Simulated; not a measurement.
# TiSi4Ir: what a guessed cell relaxes into, part 2 of 2

The task: take a trial cell of TiSi4Ir to zero force and stress.

DFT PBE, scalar-relativistic, plane waves, PAW.

## 4. Spin check on a coarse mesh

The input, input.yaml:

```yaml
crystal:
  lattice:
    - [4.4953945244, 0.0, 0.0]
    - [0.0, 4.4953945244, 0.0]
    - [0.0, 0.0, 7.040539762]
  atoms:
    - { symbol: Ti, position: [0.5, 0.5, 0.5], spin: 1.0 }
    - { symbol: Si, position: [0.5, 0.5, 0.8427150005] }
    - { symbol: Si, position: [0.5, 0.5, 0.1572849995] }
    - { symbol: Si, position: [0.5, 0.0, 0.5] }
    - { symbol: Si, position: [0.0, 0.5, 0.5] }
    - { symbol: Ir, position: [0.0, 0.0, 0.0], spin: 1.0 }
basis:
  ecutwfc: 420
kpoints:
  mp_grid: { grid: [4, 4, 4] }
hamiltonian:
  xc: pbe
scf:
  occupations: { method: gaussian, width: 0.1 }
  lower_state_search: "off"
output:
  forces: true
  stress: true
  eigenvalues: true
  populations: true
magnetization:
  spin_polarized: true
```

On the command line:

```
$ dft run input.yaml --threads 1 --pin off --max-ram 2560MiB --backend cpu --events-out ev --progress --plain --runs-dir out
```

Output (excerpt; [...] marks lines left out):

```text
[...]
SCF converged after 18 iterations
Magnetization: 1.5421 μB (23.2710 up, 21.7290 down)
Absolute magnetization: 1.7435 μB (∫|ρ↑−ρ↓|, with the PAW one-centre terms)
Spin contamination: 0.0803 ħ² per cell (⟨S²⟩ above its minimum at these occupations)
Per-site moments (μB) at R_I (Å): [(0.03535799076608062, 0.9271751206575001), (-0.008124302958319778, 0.9135813166803677), (-0.00812430295831984, 0.9135813166803677), (0.005277098596101851, 0.9271751206575001), (0.0052770985961018155, 0.9271751206575001), (1.4221343676820344, 1.3885118344037828)]
Free energy (F): -16969.316991 eV
[...]
E sigma→0 (E₀):  -16969.297851 eV
Entropy (-TS):   -0.038280 eV (-6.380 meV/atom)
Fermi energy:    6.210691 eV
[...]
--- Forces (eV/Å), atoms counted from 1 ---
  atom   1  Ti     0.00000000    -0.00000000     0.00000000
  atom   2  Si     0.00000000     0.00000000    -0.16973796
  atom   3  Si     0.00000000     0.00000000     0.16973796
  atom   4  Si    -0.00000000     0.00000000     0.00000000
  atom   5  Si     0.00000000     0.00000000     0.00000000
  atom   6  Ir    -0.00000000     0.00000000     0.00000000
[...]
--- Stress (GPa, compression-positive) ---
        0.599419       0.000000       0.000000
        0.000000       0.599419       0.000000
        0.000000       0.000000       0.661778
  P = ⅓ Tr σ = 0.6202 GPa (6.202 kbar)
--- Band table (eV; the first three rows and the last of 36) ---
[...]
--- Löwdin populations: 6 sites ---
  site symbol       q [e]    m [muB]
     0     Ti     11.9229     0.0604
     1     Si      4.0198    -0.0448
     2     Si      4.0198    -0.0448
     3     Si      3.9525     0.0070
     4     Si      3.9525     0.0070
     5     Ir     16.8401     1.5636
  spilling = 0.006498 (of n_electrons = 45.000000)
```

Wall time 7.7 s (1 thread of Intel Xeon 6975P-C (Granite Rapids), shared host); peak memory 0.52 GiB.

By site:

| atom | moment in the atom's sphere (μB) | Löwdin electrons |
| --- | --- | --- |
| Ti1 | 0.04 | 11.92 |
| Si2 | -0.01 | 4.02 |
| Si3 | -0.01 | 4.02 |
| Si4 | 0.01 | 3.95 |
| Si5 | 0.01 | 3.95 |
| Ir6 | 1.42 | 16.84 |

The Löwdin counts miss 0.29 of the 45 electrons, which the atomic orbitals do not span, so they are no charges.

The same cell is solved with trial moments on Ir and Ti. The largest site moment that stays is 1.42 μB and the cell's total 1.54 μB. The workflow keeps spin only above 0.25 μB on a site, so spin is kept from here on.

## 5. Relaxation on the finer mesh

The end of the coarse run is made exact in the group found at a tolerance of 0.06 Å and reduced to its primitive cell.

The input, input.yaml:

```yaml
crystal:
  lattice:
    - [4.4953945244, 0.0, 0.0]
    - [0.0, 4.4953945244, 0.0]
    - [0.0, 0.0, 7.040539762]
  atoms:
    - { symbol: Ti, position: [0.5, 0.5, 0.5] }
    - { symbol: Si, position: [0.5, 0.5, 0.8427150005] }
    - { symbol: Si, position: [0.5, 0.5, 0.1572849995] }
    - { symbol: Si, position: [0.5, 0.0, 0.5] }
    - { symbol: Si, position: [0.0, 0.5, 0.5] }
    - { symbol: Ir, position: [0.0, 0.0, 0.0], spin: 1.56 }
basis:
  ecutwfc: 420
kpoints:
  mp_grid: { grid: [8, 8, 6] }
hamiltonian:
  xc: pbe
scf:
  occupations: { method: gaussian, width: 0.1 }
output:
  forces: true
  stress: true
  eigenvalues: true
  populations: true
magnetization:
  spin_polarized: true
relax:
  adjacent_minimum: "off"
  f_tol: 0.01
  max_steps: 80
  cell: { stress_tol: 0.05 }
```

On the command line:

```
$ dft run input.yaml --threads 1 --pin off --max-ram 2560MiB --backend cpu --events-out ev --progress --plain --runs-dir out
```

Output (excerpt; [...] marks lines left out):

```text
Warning: RAYON_NUM_THREADS=1 ignored (pool sized by the plan → 1); use --threads N
[...]
[... 5 set-up lines as earlier in the session ...]
[...]
Crystal: 6 atoms, lattice volume = 142.279 Å³
Basis set: ecut = 420 eV, 2775 PW (Γ), exchange–correlation on 64×64×96 points (8 copies of the dense FFT grid, shifted against one another)
Bands: 30, of which v1, the nominal top of the filled ones, is band 23 counted from 1 (22 counted from 0)
[... 1 set-up line as earlier in the session ...]
Space group: P4/mmm (ITA 123), of the structure as read, at distance tolerance 5.2e-5 Å
[...]
  F+E_penalty+E_count = -16969.29357379 eV   max|allowed force component| = 7.829e-3 eV/Å   (the final SCF, on the basis selected at the relaxed cell)
  cell:  # Å, volume = 144.0155 Å³
    - [4.5283614525763385, 1.658419661303141e-34, 0.0]
    - [1.658419661303141e-34, 4.5283614525763385, 0.0]
    - [0.0, 0.0, 7.023070210352044]
  atoms:
    - { symbol: Ti, position: [0.5, 0.5, 0.5] }
    - { symbol: Si, position: [0.5, 0.5, 0.8408231429741424] }
    - { symbol: Si, position: [0.5, 0.5, 0.15917685702585763] }
    - { symbol: Si, position: [0.5, -4.323277929914075e-37, 0.5] }
    - { symbol: Si, position: [-6.293158599592667e-37, 0.5, 0.5] }
    - { symbol: Ir, position: [-2.135490106509983e-36, -2.649750989302183e-37, -2.0532557808276448e-20] }
--- Löwdin populations: 6 sites ---
  site symbol       q [e]    m [muB]
     0     Ti     11.9102     0.2304
     1     Si      4.0362    -0.0318
     2     Si      4.0362    -0.0318
     3     Si      3.9602     0.0617
     4     Si      3.9602     0.0617
     5     Ir     16.8113     1.6795
  spilling = 0.006348 (of n_electrons = 45.000000)
```

It took 83 s on 1 thread of Intel Xeon 6975P-C (Granite Rapids), shared host; peak memory 0.75 GiB.

Step by step:

```csv
step,energy from step 1 (eV/cell),largest force component (eV/Å),pressure (GPa),volume (Å³)
1,0.0000,0.3562,0.54,142.28
2,-0.0077,0.1219,0.30,143.00
3,-0.0098,0.0078,-0.01,144.02
4,-0.0101,0.0078,-0.01,144.02
```

Step 1 is the start. Step 4 repeats the geometry before it on a plane-wave basis chosen anew for that cell, so its energy need not be comparable with the rows above.

|  | before | after | change |
| --- | --- | --- | --- |
| a (Å) | 4.495 | 4.528 | +0.7 % |
| b (Å) | 4.495 | 4.528 | +0.7 % |
| c (Å) | 7.041 | 7.023 | -0.2 % |
| volume (Å³/atom) | 23.71 | 24.00 | +1.2 % |
| shortest distance (Å) | 2.215 | 2.236 | +1.0 % |
| space group (0.01 Å) | P4/mmm | P4/mmm | same |

The run keeps the 16 symmetry operations of the start, so it could not have lowered the symmetry.

Site by site:

| atom | moment in the atom's sphere (μB) | Löwdin electrons |
| --- | --- | --- |
| Ti1 | 0.13 | 11.91 |
| Si2 | 0.00 | 4.04 |
| Si3 | 0.00 | 4.04 |
| Si4 | 0.03 | 3.96 |
| Si5 | 0.03 | 3.96 |
| Ir6 | 1.53 | 16.81 |

The Löwdin counts miss 0.29 of the 45 electrons, which the atomic orbitals do not span, so they are no charges.

## 6. Summary of results

What follows sums up all 2 parts. Changes of volume or cell count from the first structure of part 1.

```
                              quantity                                                                      value
symmetry at the end (tolerance 0.05 Å)                                               space group P4/mmm (No. 123)
                     conventional cell  a = 4.528 Å, b = 4.528 Å, c = 7.023 Å, α = 90.00°, β = 90.00°, γ = 90.00°
                                volume                                                              24.00 Å³/atom
              energy over the elements                                                              +1.49 eV/atom
                       gap on the mesh                                                               none (metal)
                          total moment                                                               1.98 μB/cell
```

In words: The space group P4/mmm (No. 123) is kept, and the volume per atom grows by 67.5 % from the first guess. With a positive formation energy it can't be a ground state. No finished test with a distortion of lower symmetry is shown, so the end may be a saddle point. Spin-orbit coupling is left out for Ir. Other magnetic orders were not searched.
